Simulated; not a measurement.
# InSbSeS2: what a guessed cell relaxes into, part 2 of 2

Aim: relax a trial structure of InSbSeS2 and see where it ends.

DFT PBE, scalar-relativistic, plane waves, PAW. The steps go on from the part before.

**4. Relaxation on the finer mesh**

The end of the coarse run is made exact in the group found at a tolerance of 0.06 Å and reduced to its primitive cell.

The input, input.yaml:

```yaml
crystal:
  lattice:
    - [4.8282893334, 0.0, 0.0]
    - [0.0, 4.8282893334, 0.0]
    - [0.0, 0.0, 6.0993941249]
  atoms:
    - { symbol: In, position: [0.5, 0.5, 0.5] }
    - { symbol: Sb, position: [0.5, 0.5, 0.0] }
    - { symbol: Se, position: [0.0, 0.0, 0.0] }
    - { symbol: S, position: [0.5, 0.0, 0.5] }
    - { symbol: S, position: [0.0, 0.5, 0.5] }
basis:
  ecutwfc: 420
kpoints:
  mp_grid: { grid: [8, 8, 6] }
hamiltonian:
  xc: pbe
scf:
  occupations: { method: gaussian, width: 0.1 }
output:
  forces: true
  stress: true
  eigenvalues: true
  write_density: true
  write_potential: true
  elf: true
  volumetric_format: npy
relax:
  adjacent_minimum: "off"
  f_tol: 0.01
  max_steps: 80
  cell: { stress_tol: 0.05 }
```

On the command line:

```sh
$ dft run input.yaml --threads 1 --pin off --max-ram 2560MiB --backend cpu --events-out ev --progress --plain --runs-dir out
```

Log, cut to the lines that bear on the results:

```text
Warning: RAYON_NUM_THREADS=1 ignored (pool sized by the plan → 1); use --threads N
[...]
Pseudopotentials: kind: paw
Pseudopotential: In, paw, valence charge 13, recommended cutoff 420 eV (normal), In.paw
Pseudopotential: Sb, paw, valence charge 15, recommended cutoff 420 eV (normal), Sb.paw
Pseudopotential: Se, paw, valence charge 16, recommended cutoff 420 eV (normal), Se.paw
Pseudopotential: S, paw, valence charge 6, recommended cutoff 420 eV (normal), S.paw
Functional definition: PBE
[...]
Crystal: 5 atoms, lattice volume = 142.191 Å³
Basis set: ecut = 420 eV, 2753 PW (Γ), exchange–correlation on 72×72×90 points (8 copies of the dense FFT grid, shifted against one another)
Bands: 34, of which v1, the nominal top of the filled ones, is band 28 counted from 1 (27 counted from 0)
Symmetry: 16 space group operations
Space group: P4/mmm (ITA 123), of the structure as read, at distance tolerance 5.2e-5 Å
[...]
  atom   3  Se     0.00000000     0.00000000     0.00000000
  atom   4  S     -0.00000000     0.00000000     0.00000000
  atom   5  S      0.00000000     0.00000000     0.00000000
[...]
--- Stress (GPa, compression-positive) ---
       -0.012174       0.000000       0.000000
        0.000000      -0.012174       0.000000
        0.000000       0.000000       0.025092
  P = ⅓ Tr σ = 0.0002 GPa (0.002 kbar)
--- Band table (eV; the first three rows and the last of 60) ---
[...]
--- Relaxed structure (1 steps of the walk, 1 accepted, 1 SCFs on fresh bases) ---
  F+E_penalty+E_count = -19352.34459445 eV   max|allowed force component| = 3.420e-29 eV/Å   (the final SCF, on the basis selected at the relaxed cell)
  cell:  # Å, volume = 142.1914 Å³
    - [4.8282893334, 0.0, 0.0]
    - [0.0, 4.8282893334, 0.0]
    - [0.0, 0.0, 6.0993941249]
  atoms:
    - { symbol: In, position: [0.5, 0.5, 0.5] }
    - { symbol: Sb, position: [0.5, 0.5, 0.0] }
    - { symbol: Se, position: [0.0, 0.0, 0.0] }
    - { symbol: S, position: [0.5, 0.0, 0.5] }
    - { symbol: S, position: [0.0, 0.5, 0.5] }
```

Run time: 42 s. Hardware: 1 thread of Arm Neoverse V2, shared host; peak memory 0.56 GiB.

Step by step:

```csv
step,energy from step 1 (eV/cell),largest force component (eV/Å),pressure (GPa),volume (Å³)
1,0.0000,0.0000,0.00,142.19
2,0.0000,0.0000,0.00,142.19
```

Step 1 is the start. Step 2 repeats the geometry before it on a plane-wave basis chosen anew for that cell, so its energy need not be comparable with the rows above.

|  | before | after | change |
| --- | --- | --- | --- |
| a (Å) | 4.828 | 4.828 | 0.0 % |
| b (Å) | 4.828 | 4.828 | 0.0 % |
| c (Å) | 6.099 | 6.099 | 0.0 % |
| volume (Å³/atom) | 28.44 | 28.44 | 0.0 % |
| shortest distance (Å) | 2.414 | 2.414 | 0.0 % |
| space group (0.01 Å) | P4/mmm | P4/mmm | same |

Forces and stress were held to the start's 16 operations: a distortion of lower symmetry was not tested.

Density in a lattice plane of the grid's cell (edges 4.83 and 6.10 Å, at 0.500 of the third edge), which holds In and Sb and S.

Ten even steps from '0' (0.02 e/Å³) to '9' (20.59 e/Å³):
```
000000014541000000
000000001110000000
000000000000000000
000000000000000000
000000000000000000
000000000000000000
000000000000000000
000000001110000000
000000013431000000
000000024542000000
000000013431000000
000000001110000000
000000000000000000
000000000000000000
000000000000000000
000000000000000000
000000000000000000
000000001110000000
000000014541000000
000000026962000000
```
Columns run along the first of these edges and rows up along the second, over one cell in 18 and 20 even steps from the bottom left corner. Atoms in the plane (fractional): In at (0.50, 0.50), Sb at (0.50, 0.00), S at (0.00, 0.50).

ELF in the same plane.

Ten even steps from '0' (0.00) to '9' (0.88):
```
001244320002344210
000244432123444200
000125554445552100
110013566666531001
542111345554311124
886421222222212468
999742222222224799
999852222122225899
258962210001226985
027962210001226972
258962210001226985
999852222122225899
999742222222224799
886421222222212468
542111345554311124
110013566666531001
000125554445552100
000244432123444200
001244320002344210
001244310001344210
```
Columns run along the first of these edges and rows up along the second, over one cell in 18 and 20 even steps from the bottom left corner. Atoms in the plane (fractional): In at (0.50, 0.50), Sb at (0.50, 0.00), S at (0.00, 0.50).

Both are smooth fields of the valence electrons: close to the nuclei they are not physical.

The highest ELF values outside the cores: 0.89 beside S, off the lines to its neighbours, 0.9 Å from S; 0.88 in the shell around S, 0.8 Å from S; 0.83 in the shell around Se, 0.8 Å from Se.

**5. Changed: symmetry.detect false**

Changes to input.yaml since step 4:

```diff
@@ -11,2 +11,3 @@
     - { symbol: S, position: [0.0, 0.5, 0.5] }
+  symmetry: { detect: false }
 basis:
@@ -21,12 +22,3 @@
   forces: true
+  eigenvalues: true
   stress: true
-  eigenvalues: true
-  write_density: true
-  write_potential: true
-  elf: true
-  volumetric_format: npy
-relax:
-  adjacent_minimum: "off"
-  f_tol: 0.01
-  max_steps: 80
-  cell: { stress_tol: 0.05 }
```

On the command line:

```sh
$ dft run input.yaml --threads 1 --pin off --max-ram 2560MiB --backend cpu --events-out ev --progress --plain --runs-dir out
```

Log, cut to the lines that bear on the results:

```text
Warning: RAYON_NUM_THREADS=1 ignored (pool sized by the plan → 1); use --threads N
[...]
[... 6 set-up lines as earlier in the session ...]
[...]
Crystal: 5 atoms, lattice volume = 142.191 Å³
Basis set: ecut = 420 eV, 2753 PW (Γ), exchange–correlation on 72×72×90 points (8 copies of the dense FFT grid, shifted against one another)
Bands: 34, of which v1, the nominal top of the filled ones, is band 28 counted from 1 (27 counted from 0)
Symmetry: 1 space group operations
k-points: 196 of 384 (time reversal used)
[...]
SCF iter   1: F=—  HF=-19352.377115 eV  |F-HF|=—  |Δ(HF+E_count)|=         —  Δρ=6.20e-3  dr2=2.46e-1  ethr=1.77e-3  ⟨swp⟩=7.4  Hψ=30885  notcnv=0
[...]
SCF iter   9: F=-19352.344594 eV  HF=-19352.344594 eV  |F-HF|=3.13e-8  |Δ(HF+E_count)|=   2.06e-7  Δρ=4.71e-6  dr2=6.28e-8  ethr=1.79e-10  ⟨swp⟩=10.2  Hψ=28540  notcnv=0
[...]
SCF converged after 9 iterations
Free energy (F): -19352.344594 eV
[...]
E sigma→0 (E₀):  -19352.325644 eV
Entropy (-TS):   -0.037902 eV (-7.580 meV/atom)
Fermi energy:    5.483730 eV
[...]
--- Forces (eV/Å), atoms counted from 1 ---
  atom   1  In    -0.00000002    -0.00000001     0.00000001
  atom   2  Sb    -0.00000001     0.00000001    -0.00000000
  atom   3  Se     0.00000001     0.00000000    -0.00000002
  atom   4  S      0.00000000     0.00000000     0.00000000
  atom   5  S      0.00000000     0.00000000    -0.00000000
[...]
--- Stress (GPa, compression-positive) ---
       -0.012134       0.000000      -0.000000
        0.000000      -0.012134       0.000000
       -0.000000       0.000000       0.025057
  P = ⅓ Tr σ = 0.0003 GPa (0.003 kbar)
--- Band table (eV; the first three rows and the last of 196) ---
[...]
```

It took 93 s on 1 thread of Arm Neoverse V2, shared host; peak memory 0.88 GiB.

| run | ending | energy change | pressure (GPa) | gap (eV) | force (eV/Å) | cycles | time |
| --- | --- | --- | --- | --- | --- | --- | --- |
| step 4 | converged | 0 | 0.0 | 0.00 | 0.00 | - | 42 s |
| variant | converged | 0.0 meV/atom | 0.0 | 0.00 | 0.00 | 9 | 93 s |

With the changed use of symmetry the energy agrees within 0.5 meV/atom.

**6. Summary of results**

The summary covers parts 1 to 2. Changes of volume or cell count from the first structure of part 1.

| quantity | value |
| --- | --- |
| symmetry at the end (tolerance 0.05 Å) | space group P4/mmm (No. 123) |
| conventional cell | a = 4.828 Å, b = 4.828 Å, c = 6.099 Å, α = 90.00°, β = 90.00°, γ = 90.00° |
| volume | 28.44 Å³/atom |
| energy over the elements | +0.64 eV/atom |
| gap on the mesh | none (metal) |

What this shows: The space group P4/mmm (No. 123) is kept, and the volume per atom grows by 25.9 % from the first guess. With a positive formation energy it can't be a ground state. No finished test with a distortion of lower symmetry is shown, so the end may be a saddle point. The runs treat Sb without spin-orbit coupling.
